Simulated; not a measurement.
# HgTe: stress in a strained cell

Aim: deform HgTe (equal xx and yy strain of +2 %) and compute stress, forces and field gradients with LAPW, PAW and all-electron datasets made for the crystal.

Program: an electronic-structure code. Level of theory: DFT PBEsol, scalar-relativistic. These are calculated values, not measurements.

## 1. Starting point

Symmetry: Fm-3m, No. 225, cubic system. Conventional cell: a = 5.843 Å, b = 5.843 Å, c = 5.843 Å, α = 90.00°, β = 90.00°, γ = 90.00°. Hg (site symmetry m-3m) is surrounded by 6 Te at 2.92 Å. Te (site symmetry m-3m) is surrounded by 6 Hg at 2.92 Å.

As a file:

```cif
data_structure
_symmetry_space_group_name_H-M 'P 1'
_symmetry_Int_Tables_number 1
_cell_length_a 4.1316
_cell_length_b 4.1316
_cell_length_c 4.1316
_cell_angle_alpha 60.000
_cell_angle_beta 60.000
_cell_angle_gamma 60.000
_cell_volume 49.87
loop_
_atom_site_label
_atom_site_type_symbol
_atom_site_fract_x
_atom_site_fract_y
_atom_site_fract_z
_atom_site_occupancy
Hg1 Hg 0.00000 0.00000 0.00000 1
Te1 Te 0.50000 0.50000 0.50000 1
```

Atoms are numbered in the order of the input: Hg1, Te2.

## 2. The deformed structure

Space group Fm-3m before, I4/mmm after.

## 3. All-electron LAPW

File input.yaml:

```yaml
crystal:
  lattice:
    - [0.0, 2.97993, 2.9215]
    - [2.97993, 0.0, 2.9215]
    - [2.97993, 2.97993, 0.0]
  atoms:
    - { symbol: Hg, position: [0.0, 0.0, 0.0] }
    - { symbol: Te, position: [0.5, 0.5, 0.5] }
kpoints:
  mp_grid: { grid: [12, 12, 12] }
  band_path:
    path:
      - [0.0, 0.0, 0.0]
      - [0.0, 0.5, 0.5]
      - [0.25, 0.75, 0.5]
      - [0.0, 0.5, 0.0]
      - [0.0, 0.0, 0.0]
      - [0.5, 0.5, 0.0]
      - [0.38005, 0.61995, 0.0]
      - [-0.38005, 0.38005, 0.0]
      - [0.0, 0.0, 0.0]
    npoints: 5
scf:
  occupations: { method: fermi_dirac, width: 0.08 }
hamiltonian:
  xc: pbesol
  pseudopotentials: { kind: all_electron, lapw: { basis_error: 0.001 } }
output:
  forces: true
  stress: true
  eigenvalues: true
```

Command:

```console
$ dft run input.yaml --threads 1 --pin off --max-ram 3072MiB --backend cpu --events-out ev --progress --plain --runs-dir out
```

What it wrote (excerpt; [...] marks lines left out):

```text
LAPW: plane waves up to 7.812 Å⁻¹, error target 1.0e-3 eV per atom; small_component_spin mean_spin; Te in spheres of 1.437 Å, 24 of its electrons in bands, Dirac shells []; Hg in spheres of 1.485 Å, 34 of its electrons in bands, Dirac shells []
[...]
Pseudopotentials: kind: all_electron
Pseudopotential: Hg, LAPW, valence charge 34, Koelling and Harmon's equation, gaussian nucleus
Pseudopotential: Te, LAPW, valence charge 24, Koelling and Harmon's equation, gaussian nucleus
Functional definition: PBEsol
[...]
Crystal: 2 atoms, lattice volume = 51.886 Å³
Basis set: ecut = 232.48728926325157 eV, 411 PW (Γ), exchange–correlation at level 2
Bands: 35, of which v1, the nominal top of the filled ones, is band 29 counted from 1 (28 counted from 0)
Symmetry: 16 space group operations
Space group: I4/mmm (ITA 139), of the structure as read, at distance tolerance 3.7e-5 Å
k-points: 163 of 1728
[...]
SCF iter   1: F=—  HF=-718490.714350 eV  |F-HF|=—  |Δ(HF+E_count)|=         —  Δρ=1.82e-2  dr2=3.16e-1  ethr=5.44e-4  ⟨swp⟩=2.6  Hψ=35331  notcnv=0
[...]
SCF iter   7: F=-718490.484981 eV  HF=-718490.484981 eV  |F-HF|=1.35e-8  |Δ(HF+E_count)|=   8.97e-7  Δρ=5.56e-6  dr2=1.06e-8  ethr=2.13e-10  ⟨swp⟩=3.0  Hψ=17550  notcnv=0
[...]
NSCF: frozen V_eff on 41 k-points
SCF converged after 7 iterations
Free energy (F): -718490.484981 eV
[...]
E sigma→0 (E₀):  -718490.472907 eV
Entropy (-TS):   -0.024148 eV (-12.074 meV/atom)
Fermi energy:    15.339203 eV
[...]
--- Forces (eV/Å), atoms counted from 1 ---
  atom   1  Hg    -0.00000000     0.00000000    -0.00000000
  atom   2  Te     0.00000000     0.00000000     0.00000000
[...]
--- Stress (GPa, compression-positive) ---
        2.349298       0.000000       0.000000
        0.000000       2.349298       0.000000
        0.000000       0.000000       4.020327
  P = ⅓ Tr σ = 2.9063 GPa (29.063 kbar)
--- Band table (eV; the first three rows and the last of 163) ---
[...]
```

It took 67 s on 1 thread of Arm Neoverse V1, shared host; peak memory 0.73 GiB.

In short: pressure 2.91 GPa; no gap.

## 4. Frozen-core PAW

File input.yaml:

```yaml
crystal:
  lattice:
    - [0.0, 2.97993, 2.9215]
    - [2.97993, 0.0, 2.9215]
    - [2.97993, 2.97993, 0.0]
  atoms:
    - { symbol: Hg, position: [0.0, 0.0, 0.0] }
    - { symbol: Te, position: [0.5, 0.5, 0.5] }
kpoints:
  mp_grid: { grid: [12, 12, 12] }
scf:
  occupations: { method: fermi_dirac, width: 0.08 }
hamiltonian:
  xc: pbesol
  pseudopotentials: { kind: paw }
output:
  forces: true
  stress: true
  eigenvalues: true
  efg: { contact_densities: true }
```

Command:

```console
$ dft run input.yaml --threads 1 --pin off --max-ram 3072MiB --backend cpu --events-out ev --progress --plain --runs-dir out
```

What it wrote (excerpt; [...] marks lines left out):

```text
Te, Hg: output.efg is read without spin–orbit coupling, which moves field gradients at and beside such atoms by some per cent and up to a factor of two; PAW files take it under magnetization.noncollinear and magnetization.spin_orbit
[...]
Pseudopotentials: kind: paw
Pseudopotential: Hg, paw, valence charge 20, recommended cutoff 420 eV (normal)
Pseudopotential: Te, paw, valence charge 16, recommended cutoff 420 eV (normal)
[... 1 set-up line as earlier in the session ...]
[...]
Crystal: 2 atoms, lattice volume = 51.886 Å³
Basis set: ecut = 420 eV, 973 PW (Γ), exchange–correlation on 60×60×60 points (8 copies of the dense FFT grid, shifted against one another)
Bands: 22, of which v1, the nominal top of the filled ones, is band 18 counted from 1 (17 counted from 0)
[... 2 set-up lines as earlier in the session ...]
k-points: 163 of 1728
[...]
Free energy (F): -20569.633983 eV
[...]
E sigma→0 (E₀):  -20569.621909 eV
Entropy (-TS):   -0.024147 eV (-12.074 meV/atom)
Fermi energy:    12.600053 eV
[...]
--- Forces (eV/Å), atoms counted from 1 ---
  atom   1  Hg     0.00000000    -0.00000000     0.00000000
  atom   2  Te     0.00000000     0.00000000     0.00000000
[...]
--- Stress (GPa, compression-positive) ---
        2.339089       0.000000       0.000000
        0.000000       2.339089       0.000000
        0.000000       0.000000       4.014615
  P = ⅓ Tr σ = 2.8976 GPa (28.976 kbar)
--- PAW observables at the nuclei: V_zz in 10²¹ V/m², potentials from the cell's mean, atoms counted from 1 ---
  atom   1  Hg V_zz =    -2.116126   η = 0.0000   by run symmetry: allowed
            electrostatic potential = -16793.150635 V   contact ρ = 14111665.337320 e/Å³
  atom   2  Te V_zz =    +3.841698   η = 0.0000   by run symmetry: allowed
            electrostatic potential = -8652.084473 V   contact ρ = 1466678.458345 e/Å³
--- Band table (eV; the first three rows and the last of 163) ---
[... band rows left out ...]
[...]
```

Run time: 12 s. Hardware: 1 thread of Arm Neoverse V1, shared host; peak memory 0.49 GiB.

Result: pressure 2.90 GPa; no gap; Vzz Hg1 -2.12 (η = 0.00), Te2 3.84 (η = 0.00) (10²¹ V/m²).

## 5. Datasets made for this crystal

Changes to input.yaml since step 4:

```diff
@@ -14,3 +14,3 @@
   xc: pbesol
-  pseudopotentials: { kind: paw }
+  pseudopotentials: { kind: all_electron, datasets: crystal }
 output:
```

Command:

```console
$ dft run input.yaml --threads 1 --pin off --max-ram 3072MiB --backend cpu --events-out ev --progress --plain --runs-dir out
```

What it wrote (excerpt; [...] marks lines left out):

```text
[...]
Te, Hg: output.efg is read without spin–orbit coupling, which moves field gradients at and beside such atoms by some per cent and up to a factor of two; PAW files take it under magnetization.noncollinear and magnetization.spin_orbit
[...]
[... 1 set-up line as earlier in the session ...]
Pseudopotential: Hg, paw, valence charge 20, recommended cutoff 260 eV (normal), Koelling and Harmon's equation, gaussian nucleus
Pseudopotential: Te, paw, valence charge 16, recommended cutoff 260 eV (normal), Koelling and Harmon's equation, gaussian nucleus
[... 1 set-up line as earlier in the session ...]
[...]
Crystal: 2 atoms, lattice volume = 51.886 Å³
Basis set: ecut = 260 eV, 531 PW (Γ), exchange–correlation on 48×48×48 points (8 copies of the dense FFT grid, shifted against one another)
Bands: 13, of which v1, the nominal top of the filled ones, is band 9 counted from 1 (8 counted from 0)
[...]
  atom   1  Hg     0.00000000     0.00000000    -0.00000000
  atom   2  Te     0.00000000     0.00000000    -0.00000000
[...]
--- Stress (GPa, compression-positive) ---
        2.348201       0.000000       0.000000
        0.000000       2.348201       0.000000
        0.000000       0.000000       4.019276
  P = ⅓ Tr σ = 2.9052 GPa (29.052 kbar)
  It holds what live shells' own plane waves past their cutoff add
--- PAW observables at the nuclei: V_zz in 10²¹ V/m², potentials from the cell's mean, atoms counted from 1 ---
  atom   1  Hg V_zz =    -2.084871   η = -0.0000   by run symmetry: allowed
            electrostatic potential = -16790.034909 V   contact ρ = 14102692.301834 e/Å³
  atom   2  Te V_zz =    +3.792755   η = 0.0000   by run symmetry: allowed
            electrostatic potential = -8650.103568 V   contact ρ = 1466504.356405 e/Å³
--- Band table (eV; the first three rows and the last of 163) ---
  k-point 0: bands = ["2.6273", "8.3057", "8.3400", "8.3671", "8.3671", "8.4192", "14.4006", "14.5522", "14.5522", "14.7505", "23.0796"]
[...]
```

It took 19 s on 1 thread of Arm Neoverse V1, shared host; peak memory 0.63 GiB.

Result: pressure 2.91 GPa; no gap; Vzz Hg1 -2.08 (η = 0.00), Te2 3.79 (η = 0.00) (10²¹ V/m²).

## 6. Stress and forces compared

Stress (GPa, compression positive):

```tsv
method	xx	yy	zz	yz	xz	xy
LAPW	2.35	2.35	4.02	0.00	0.00	0.00
PAW	2.34	2.34	4.01	0.00	0.00	0.00
crystal datasets	2.35	2.35	4.02	0.00	0.00	0.00
```

| method | pressure (GPa) | Vzz Hg1 (10²¹ V/m²) | Vzz Te2 (10²¹ V/m²) | SCF cycles, all passes |
| --- | --- | --- | --- | --- |
| LAPW | 2.91 | – | – | 7 |
| PAW | 2.90 | -2.12 | 3.84 | 6 |
| crystal datasets | 2.91 | -2.08 | 3.79 | 9 |

## 7. Outcome

| quantity | value |
| --- | --- |
| pressure | LAPW 2.91, PAW 2.90, crystal datasets 2.91 GPa |
| largest shear or deviatoric stress (LAPW) | 1.11 GPa |

In words: The largest part of the stress beyond the pressure is 1.11 GPa in size, in the zz component; the atoms are carried along and not relaxed. No run of the undeformed cell stands beside it, so the pressure holds what the given cell had before the change. PAW: stress within 0.01 GPa of LAPW. Crystal datasets: stress within 0.01 GPa of LAPW. Spin-orbit coupling is left out, though the cell holds Hg; in elements this heavy it can shift bands and gaps by tenths of an eV.
